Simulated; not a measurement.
# Si: a trial structure relaxed, part 4 of 4

The task: take a trial cell of Si to zero force and stress, then test the end with a random kick.

DFT PBE, scalar-relativistic, plane waves, PAW. Earlier steps stand in the parts before.

## 8. Full relaxation (after the kick)

input.yaml

```yaml
crystal:
  lattice:
    - [-2.3189330086, 1.331607335, 9.8131522528]
    - [2.3189330086, -1.331607335, 9.8131522528]
    - [2.3189330086, 1.331607335, -9.8131522528]
  atoms:
    - { symbol: Si, position: [0.3415461852, 0.3124666078, 0.5290795774] }
    - { symbol: Si, position: [0.7307650237, 0.6875287037, 0.54323632] }
    - { symbol: Si, position: [0.1442923837, 0.1875287037, 0.45676368] }
    - { symbol: Si, position: [0.7833870305, 0.8124666078, 0.4709204226] }
    - { symbol: Si, position: [0.4456593073, 0.437561568, 0.5080977393] }
    - { symbol: Si, position: [0.5275089647, 0.5625856437, 0.464923321] }
    - { symbol: Si, position: [0.0976623227, 0.0625856437, 0.535076679] }
    - { symbol: Si, position: [0.9294638286, 0.937561568, 0.4919022607] }
basis:
  ecutwfc: 420
kpoints:
  mp_grid: { grid: [16, 16, 16] }
hamiltonian:
  xc: pbe
scf:
  occupations: { method: gaussian, width: 0.1 }
output:
  forces: true
  stress: true
  eigenvalues: true
relax:
  adjacent_minimum: "off"
  f_tol: 0.01
  max_steps: 80
  cell: { stress_tol: 0.05 }
```

Command:

```
$ dft run input.yaml --threads 1 --pin off --max-ram 2560MiB --backend cpu --events-out ev --progress --plain --runs-dir out
```

Standard output:

```text
Warning: RAYON_NUM_THREADS=1 ignored (pool sized by the plan → 1); use --threads N
basis.fft_grid_basis auto: the FFT boxes are laid along the combinations [[1, 0, 1], [0, 1, 1], [0, 0, 1]] of the cell's own vectors, 2.663, 4.638 and 10.171 Å long. The dense box has 18×32×72 points. Along the cell's own vectors, as sized, it would have 72×72×72, 9.00 times as many. Of the 4 symmetry operations that the crystal satisfies within crystal.symmetry.tolerance (time reversal apart; of a slab, those that keep its plane) the dense box along the cell's own vectors carries 4, and the one as laid loses 3 of those. basis.fft_grid_basis: typed keeps the cell's own vectors: state it where this run's energies or levels are differenced outside the engine with another run's, or held beside a run that keeps those vectors.
Engine: dft, aarch64-unknown-linux-gnu
Pseudopotentials: kind: paw
Pseudopotential: Si, paw, valence charge 4, recommended cutoff 420 eV (normal), Si.paw
Functional definition: PBE
  parameter kappa = 0.804
  parameter beta = 0.06672455060314922
  exchange = pbe_x(kappa = kappa, mu = beta*pi^2/3)
  correlation = pbe_c(beta = beta)
Crystal: 8 atoms, lattice volume = 121.208 Å³
Basis set: ecut = 420 eV, 2355 PW (Γ), FFT grids on a1+a3, a2+a3, a3, exchange–correlation on 36×64×144 points (8 copies of the dense FFT grid, shifted against one another)
Bands: 24, of which v1, the nominal top of the filled ones, is band 16 counted from 1 (15 counted from 0)
Symmetry: 4 space group operations
Space group: Ima2 (ITA 46), of the structure as read, at distance tolerance 4.9e-5 Å
k-points: 621 of 4096 (time reversal used)
Non-local potential: Si, projectors of the file, l = 0: 2, l = 1: 2, l = 2: 2
PAW form: soft (Blöchl's): semilocal exchange-correlation on the pseudo side does not see the compensation charge
PAW one-centre angular grid: Si, 110 points (default); XC on 64 Gauss nodes
Initial density: superposition of atomic densities (neutral atoms: chi_scale 0, normalization atom), corrected by the library's trained network
Initial wavefunctions: pseudopotential atomic-orbital guess
Functional: x = pbe(κ = 0.804, μ = 0.2195149727645171), c = pbe(β = 0.06672455060314922)
SCF iter   1: F=—  HF=-5084.033655 eV  |F-HF|=—  |Δ(HF+E_count)|=         —  Δρ=1.08e-3  dr2=1.67e-3  ethr=1.77e-3  ⟨swp⟩=9.3  Hψ=95436  notcnv=0  defer=33
preconditioner: auto → Kerker (q_TF=auto, 2.185 Å⁻¹)  [metal: Δε(μ)=0.003 eV  Ē_g=8.181 eV  σ=0.100 eV  W_gap=0.02  n_scr=18 (ndim 8)  ℏωp=19.1 eV  f_vac=0.000  D(μ)=3.17/eV (n_scr^D=18)]
SCF iter   2: F=—  HF=-5084.034638 eV  |F-HF|=—  |Δ(HF+E_count)|=   9.83e-4  Δρ=5.96e-4  dr2=4.11e-4  ethr=5.22e-6  ⟨swp⟩=2.0  Hψ=26780  notcnv=0  defer=48
SCF iter   3: F=—  HF=-5084.034744 eV  |F-HF|=—  |Δ(HF+E_count)|=   1.06e-4  Δρ=9.86e-5  dr2=1.19e-5  ethr=1.28e-6  ⟨swp⟩=2.0  Hψ=21582  notcnv=0  defer=48
SCF iter   4: F=—  HF=-5084.034682 eV  |F-HF|=—  |Δ(HF+E_count)|=   6.16e-5  Δρ=2.11e-5  dr2=5.03e-7  ethr=3.72e-8  ⟨swp⟩=2.0  Hψ=23425  notcnv=0  defer=48
iter 5 did not close the SCF: its close was put off for the readings that it lacked (scf_convergence_deferred on its scf_iter line)
SCF iter   5: F=-5084.034682 eV  HF=-5084.034682 eV  |F-HF|=4.38e-9  |Δ(HF+E_count)|=   1.04e-7  Δρ=4.48e-6  dr2=2.79e-8  ethr=1.57e-9  ⟨swp⟩=2.0  Hψ=23135  notcnv=0  defer=48
SCF iter   6: F=-5084.034682 eV  HF=-5084.034682 eV  |F-HF|=4.77e-10  |Δ(HF+E_count)|=  4.60e-10  Δρ=7.30e-7  dr2=9.99e-10  ethr=8.71e-11  ⟨swp⟩=5.1  Hψ=57648  notcnv=0
SCF 1 converged in 6 iterations: F = -5084.034682 eV  dr2 = 9.99e-10
relax step   1: F+E_penalty+E_count = -5084.03468224 eV  Δ(F+E_penalty+E_count) = +0.000e0 eV  max|allowed force component| = 3.991e-2 eV/Å  Δτ_max = 0.0000 Å  P = +0.184 GPa  Ω = 121.208 Å³  (6 SCF iters, dr2 threshold 1.00e-7 eV, accepted)
Crystal: 8 atoms, lattice volume = 121.198 Å³
Basis set: ecut = 420 eV, 2363 PW (Γ), FFT grids on a1+a3, a2+a3, a3, exchange–correlation on 36×64×144 points (8 copies of the dense FFT grid, shifted against one another)
Initial density: handed on by an earlier stage of this run
Initial wavefunctions: those handed on with the density
iter 1 solved again at ethr=1.90e-6 eV; its pass at ethr=3.10e-3 eV (dr2=6.07e-4 eV) is discarded
SCF iter   1: F=—  HF=-5084.042047 eV  |F-HF|=—  |Δ(HF+E_count)|=         —  Δρ=7.21e-4  dr2=8.12e-4  ethr=1.90e-6  ⟨swp⟩=2.1  Hψ=89026  notcnv=0
preconditioner: auto → Kerker (q_TF=auto, 2.185 Å⁻¹)  [metal: Δε(μ)=0.001 eV  Ē_g=8.181 eV  σ=0.100 eV  W_gap=0.00  n_scr=18 (ndim 8)  ℏωp=19.1 eV  f_vac=0.000  D(μ)=3.33/eV (n_scr^D=18)]
SCF iter   2: F=—  HF=-5084.041862 eV  |F-HF|=—  |Δ(HF+E_count)|=   1.85e-4  Δρ=4.10e-4  dr2=2.51e-4  ethr=1.90e-6  ⟨swp⟩=1.0  Hψ=14904  notcnv=0
SCF iter   3: F=—  HF=-5084.041698 eV  |F-HF|=—  |Δ(HF+E_count)|=   1.64e-4  Δρ=3.16e-5  dr2=1.45e-6  ethr=7.83e-7  ⟨swp⟩=2.2  Hψ=24892  notcnv=0
SCF iter   4: F=-5084.041698 eV  HF=-5084.041698 eV  |F-HF|=9.62e-9  |Δ(HF+E_count)|=   3.44e-7  Δρ=8.07e-6  dr2=5.05e-8  ethr=2.50e-9  ⟨swp⟩=6.2  Hψ=68489  notcnv=0
SCF 2 converged in 4 iterations: F = -5084.041698 eV  dr2 = 5.05e-8
relax step   2: F+E_penalty+E_count = -5084.04169776 eV  Δ(F+E_penalty+E_count) = -7.016e-3 eV  max|allowed force component| = 2.939e-2 eV/Å  Δτ_max = 0.0027 Å  P = +0.106 GPa  Ω = 121.198 Å³  energy of the carried Pulay correction = +1.807e-6 eV  (4 SCF iters, dr2 threshold 8.00e-7 eV, accepted)
Step cancelled. What follows is not a result of the run: it is the report of the last solve that finished, which converged after 4 SCF iterations.
Free energy (F): -5084.041698 eV
Harris-Foulkes:  -5084.041698 eV  (|F-HF|=9.62e-9)
Internal energy: -5084.025044 eV  (E = F + TS)
E sigma→0 (E₀):  -5084.033371 eV
Entropy (-TS):   -0.016654 eV (-2.082 meV/atom)
Fermi energy:    9.803118 eV
--- Per-component energies (eV) ---
  E_band       = 138.044853
  E_kinetic    = 327.612332
  E_local      = -13.205706  (includes V_loc(G=0)·N_el)
  E_nonlocal   = 203.480074
  E_hartree    = 8.950935
  E_xc         = -446.414876
  E_vxc        = -380.672424  (∫ρ·V_xc dr)
  E_paw        = -4099.208278  (= ΣΔE_a)
  E_vpaw       = -17.070773  (= ΣTr[D̂ρ^β])
  E_aug_tail   = 0.000055  (compensation charges beyond the density's cutoff)
  E_ewald      = -1065.239580
  E_smearing   = -0.016654  (= −TS)
  E_closure    = 0.000000  (closes the sum)
  Σ components = -5084.041698   (vs F -5084.041698, Δ=0.00e0)
--- Forces (eV/Å), atoms counted from 1 ---
  atom   1  Si     0.00000000     0.02408016    -0.00857830
  atom   2  Si     0.00000000     0.02238579    -0.00248976
  atom   3  Si     0.00000000    -0.02238579    -0.00248976
  atom   4  Si     0.00000000    -0.02408016    -0.00857830
  atom   5  Si     0.00000000     0.00770712     0.00252976
  atom   6  Si     0.00000000    -0.02938654     0.00853839
  atom   7  Si     0.00000000     0.02938654     0.00853839
  atom   8  Si     0.00000000    -0.00770712     0.00252976
  max |Σ_I F_I| component: 1.53e-7 eV/Å
--- Stress (GPa, compression-positive) ---
       -0.607608       0.000000       0.000000
        0.000000      -0.019963      -0.000000
        0.000000      -0.000000       0.866244
  P = ⅓ Tr σ = 0.0796 GPa (0.796 kbar)
--- Band table (eV; the first three rows and the last of 621) ---
  k-point 0: bands = ["-4.0366", "-2.5785", "-2.5765", "0.9323", "2.4728", "2.4775", "2.8317", "3.5033", "3.5151", "5.3354", "5.3476", "5.9987", "5.9997", "8.9679", "8.9691", "10.7300", "10.7337", "13.2246", "13.2253", "14.9786", "15.0160", "15.8601", "15.9069", "17.1664"]
  k-point 1: bands = ["-3.9306", "-2.4732", "-2.4712", "1.0377", "2.1244", "2.1303", "2.9295", "4.0491", "4.0597", "4.9229", "4.9327", "6.5774", "6.5795", "9.0548", "9.0559", "10.6114", "10.6155", "13.3699", "13.3715", "13.5189", "13.5207", "16.2700", "16.2716", "16.8581"]
  k-point 2: bands = ["-3.6132", "-2.1577", "-2.1557", "1.3532", "1.6807", "1.6871", "3.2221", "4.4661", "4.4752", "5.0812", "5.0920", "7.4984", "7.5004", "9.3077", "9.3088", "10.4250", "10.4304", "11.4394", "11.4430", "13.9425", "13.9451", "14.9332", "14.9490", "15.1480"]
  k-point 620: bands = ["-3.6724", "-3.6662", "-0.8175", "-0.8047", "2.1097", "3.1729", "3.5609", "3.5633", "4.4953", "4.4969", "5.2362", "5.2387", "7.1046", "7.6222", "7.9133", "11.4022", "13.2350", "13.2382", "13.9087", "13.9107", "14.6863", "15.9123", "15.9166", "16.0972"]
End of that report.
Error: SIGTERM received: cancelled by the caller after 2 completed ionic steps
```

Wall time 5.8 min (1 thread of Arm Neoverse V1, shared host).

It was stopped at the time limit.

## 9. Outcome

This closing draws on all 4 parts. Changes of volume or cell count from the first structure of part 1.

| quantity | value |
| --- | --- |
| symmetry at the first end (tolerance 0.05 Å) | space group Cmmm (No. 65) |
| conventional cell | a = 6.721 Å, b = 18.086 Å, c = 2.615 Å, α = 90.00°, β = 90.00°, γ = 90.00° |
| volume | 19.87 Å³/atom |
| energy over the standard state | +0.43 eV/atom |
| gap on the mesh | none (metal) |

**Reading.** The space group Cmmm (No. 65) is kept, and the volume per atom grows by 24.0 % from the first guess. It lies above the element's standard state, so it is metastable at best. The kicked cell fell well below the first end on the coarse mesh, so that end is a saddle point or a shallow minimum.
